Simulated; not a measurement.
**The first electron to leave Lr⁹⁺**

Aim: remove one electron from each of the outer sub-shells of Lr⁹⁺ ([Rn] 5f8) in turn, let the ion relax, and find the cheapest removal. The parent's configuration is the lowest that an earlier search found at this level.

Method: scalar-relativistic Kohn-Sham, PBE, spin-polarised, spherical densities, finite nucleus; open shells are filled with parallel spins first. Code: a radial shooting solver on a logarithmic mesh, Libxc functionals.

4 further runs of the same task are left out: 4 set aside as unsound or not needed.

**1. What is computed**

```
element            : lawrencium (Z = 103)
charge             : +9
electrons          : 94
configuration      : [Rn] 5f8
nuclear rms radius : 5.9465 fm
```

The outer shells:

Lr⁹⁺
```
[Rn] core
5f [↑↓][↑ ][↑ ][↑ ][↑ ][↑ ][↑ ]
```

In the logs a row gives level, spin channel, occupation and eigenvalue; Etot, Ekin, Encl (electron-nucleus), Eh (Hartree) and Exc are energies, all in hartree; err is the last residual, it the number of iterations.

**2. The parent, Lr⁹⁺**

The parent was computed earlier with the same settings: E = -37469.677748 hartree. Its outer levels (eV):

```csv
level,occupation,energy (eV)
5d up,5,-316.11
5d down,5,-311.11
6s up,1,-210.92
6s down,1,-207.29
5f up,7,-161.90
6p up,3,-159.12
5f down,1,-157.06
6p down,3,-156.60
```

**3. Remove 6p: [Hg] 5f8 6p5**

Input:

```text
Z 103
configuration [Hg] 5f8 6p5
relativity scalar-relativistic
functional pbe,pbe
spin polarised
nucleus finite rms 5.9465 fm
c 137.035999084
```

Output:

```text
1s      1   1.0000       -5656.78808313
2s      1   1.0000       -1112.28477159
2p      1   3.0000        -882.46239914
3s      1   1.0000        -295.64397085
3p      1   3.0000        -233.41698018
3d      1   5.0000        -188.63919966
4s      1   1.0000         -84.96528365
4p      1   3.0000         -64.72664410
4d      1   5.0000         -47.65841516
4f      1   7.0000         -30.75940554
5s      1   1.0000         -24.97353962
5p      1   3.0000         -18.37620889
5d      1   5.0000         -12.35092221
5f      1   7.0000          -6.66862878
6s      1   1.0000          -8.44418053
6p      1   3.0000          -6.50313448
1s      2   1.0000       -5656.78523936
2s      2   1.0000       -1112.28142598
2p      2   3.0000        -882.45814218
3s      2   1.0000        -295.59479283
3p      2   3.0000        -233.36379830
3d      2   5.0000        -188.59644661
4s      2   1.0000         -84.93305953
4p      2   3.0000         -64.69964585
4d      2   5.0000         -47.62771047
4f      2   7.0000         -30.71155030
5s      2   1.0000         -24.83092464
5p      2   3.0000         -18.20143643
5d      2   5.0000         -12.15720346
5f      2   1.0000          -6.47066059
6s      2   1.0000          -8.27100034
6p      2   2.0000          -6.36403005
Etot -37463.62412744493
Ekin 46578.61678827158
Encl -96549.03991377054
Eh 13081.598854056137
Exc -574.7998560021074
err 1.8812028531212583e-08
it 14
```

E − E(parent) = 164.73 eV.

**4. Remove 5f: [Rn] 5f7**

Changes since step 3:

```diff
@@ -1,3 +1,3 @@
 Z 103
-configuration [Hg] 5f8 6p5
+configuration [Rn] 5f7
 relativity scalar-relativistic
```

Output:

```text
1s      1   1.0000       -5656.97949179
2s      1   1.0000       -1112.50933048
2p      1   3.0000        -882.68570300
3s      1   1.0000        -295.90308914
3p      1   3.0000        -233.67628113
3d      1   5.0000        -188.89745262
4s      1   1.0000         -85.21142131
4p      1   3.0000         -64.96984108
4d      1   5.0000         -47.90146541
4f      1   7.0000         -31.00818207
5s      1   1.0000         -25.20558571
5p      1   3.0000         -18.59700238
5d      1   5.0000         -12.55314193
5f      1   7.0000          -6.83287270
6s      1   1.0000          -8.54171512
6p      1   3.0000          -6.56780061
1s      2   1.0000       -5656.97963002
2s      2   1.0000       -1112.50717921
2p      2   3.0000        -882.68335513
3s      2   1.0000        -295.84631344
3p      2   3.0000        -233.61485003
3d      2   5.0000        -188.84843609
4s      2   1.0000         -85.17622594
4p      2   3.0000         -64.94095099
4d      2   5.0000         -47.86834636
4f      2   7.0000         -30.95442841
5s      2   1.0000         -25.04076006
5p      2   3.0000         -18.39289733
5d      2   5.0000         -12.32943531
5f      2   0.0000          -6.61608831
6s      2   1.0000          -8.38157768
6p      2   3.0000          -6.45701231
Etot -37463.48520071034
Ekin 46579.391177962774
Encl -96529.93038106474
Eh 13061.49221401184
Exc -574.438211620211
err 1.886549776602954e-08
it 14
```

E − E(parent) = 168.51 eV.

**5. Remove 6s: [Xe] 4f14 5d10 5f8 6s1 6p6**

Changes since step 4:

```diff
@@ -1,3 +1,3 @@
 Z 103
-configuration [Rn] 5f7
+configuration [Xe] 4f14 5d10 5f8 6s1 6p6
 relativity scalar-relativistic
```

Output:

```text
1s      1   1.0000       -5656.87991250
2s      1   1.0000       -1112.37233796
2p      1   3.0000        -882.54885573
3s      1   1.0000        -295.73093842
3p      1   3.0000        -233.50375524
3d      1   5.0000        -188.72599909
4s      1   1.0000         -85.05241102
4p      1   3.0000         -64.81362111
4d      1   5.0000         -47.74533142
4f      1   7.0000         -30.84631813
5s      1   1.0000         -25.05765291
5p      1   3.0000         -18.45919877
5d      1   5.0000         -12.43131424
5f      1   7.0000          -6.73986258
6s      1   1.0000          -8.49742744
6p      1   3.0000          -6.54110440
1s      2   1.0000       -5656.87508443
2s      2   1.0000       -1112.36775138
2p      2   3.0000        -882.54428354
3s      2   1.0000        -295.68054737
3p      2   3.0000        -233.44947127
3d      2   5.0000        -188.68219042
4s      2   1.0000         -85.01879353
4p      2   3.0000         -64.78489545
4d      2   5.0000         -47.71262710
4f      2   7.0000         -30.79643792
5s      2   1.0000         -24.91272780
5p      2   3.0000         -18.27994258
5d      2   5.0000         -12.22945990
5f      2   1.0000          -6.53269114
6s      2   0.0000          -8.31858050
6p      2   3.0000          -6.40879771
Etot -37461.71659204322
Ekin 46574.89367986345
Encl -96536.04372829096
Eh 13074.09946975462
Exc -574.666013370341
err 7.567175838506795e-09
it 15
```

E − E(parent) = 216.63 eV.

**6. Remove 5d: [Xe] 4f14 5d9 5f8 6s2 6p6**

Input:

```text
Z 103
configuration [Xe] 4f14 5d9 5f8 6s2 6p6
relativity scalar-relativistic
functional pbe,pbe
spin polarised
nucleus finite rms 5.9465 fm
c 137.035999084
```

Output:

```text
1s      1   1.0000       -5657.19781591
2s      1   1.0000       -1112.71787265
2p      1   3.0000        -882.89473245
3s      1   1.0000        -296.04364817
3p      1   3.0000        -233.81515802
3d      1   5.0000        -189.04392288
4s      1   1.0000         -85.34398196
4p      1   3.0000         -65.10104939
4d      1   5.0000         -48.03269008
4f      1   7.0000         -31.13349447
5s      1   1.0000         -25.30923497
5p      1   3.0000         -18.68763524
5d      1   5.0000         -12.62916285
5f      1   7.0000          -6.88657672
6s      1   1.0000          -8.56563774
6p      1   3.0000          -6.58273720
1s      2   1.0000       -5657.19771189
2s      2   1.0000       -1112.70506155
2p      2   3.0000        -882.88279138
3s      2   1.0000        -295.98924049
3p      2   3.0000        -233.75638220
3d      2   5.0000        -188.99269317
4s      2   1.0000         -85.30324048
4p      2   3.0000         -65.06698484
4d      2   5.0000         -47.99334201
4f      2   7.0000         -31.07589145
5s      2   1.0000         -25.12808962
5p      2   3.0000         -18.46842551
5d      2   4.0000         -12.39519411
5f      2   1.0000          -6.66795978
6s      2   1.0000          -8.41695669
6p      2   3.0000          -6.48203112
Etot -37457.779615789594
Ekin 46573.395907572616
Encl -96507.79442039067
Eh 13050.791008394492
Exc -574.1721113660282
err 7.333395796558415e-09
it 15
```

E − E(parent) = 323.76 eV.

**7. Results**

```csv
case,final configuration,Δ-SCF (eV),−ε of the level emptied (eV)
remove 6p,[Hg] 5f8 6p5,164.73,156.60
remove 5f,[Rn] 5f7,168.51,157.06
remove 6s,[Xe] 4f14 5d10 5f8 6s1 6p6,216.63,207.29
remove 5d,[Xe] 4f14 5d9 5f8 6s2 6p6,323.76,311.11
```

Removal from 6p costs least (164.73 eV), ahead of 5f (168.51 eV). 6p is also the highest occupied level of the parent. NIST lists 165 eV (theoretical); its ground configuration differs from the one found lowest here for the ion. Open shells are spherical and high-spin; term and fine-structure splittings are not resolved. Spin-orbit splitting is averaged out at the scalar-relativistic level.

Timing: 5 timed runs behind this needed 0.41 to 0.43 s of wall time each (median 0.42 s), on one thread (processor not recorded).
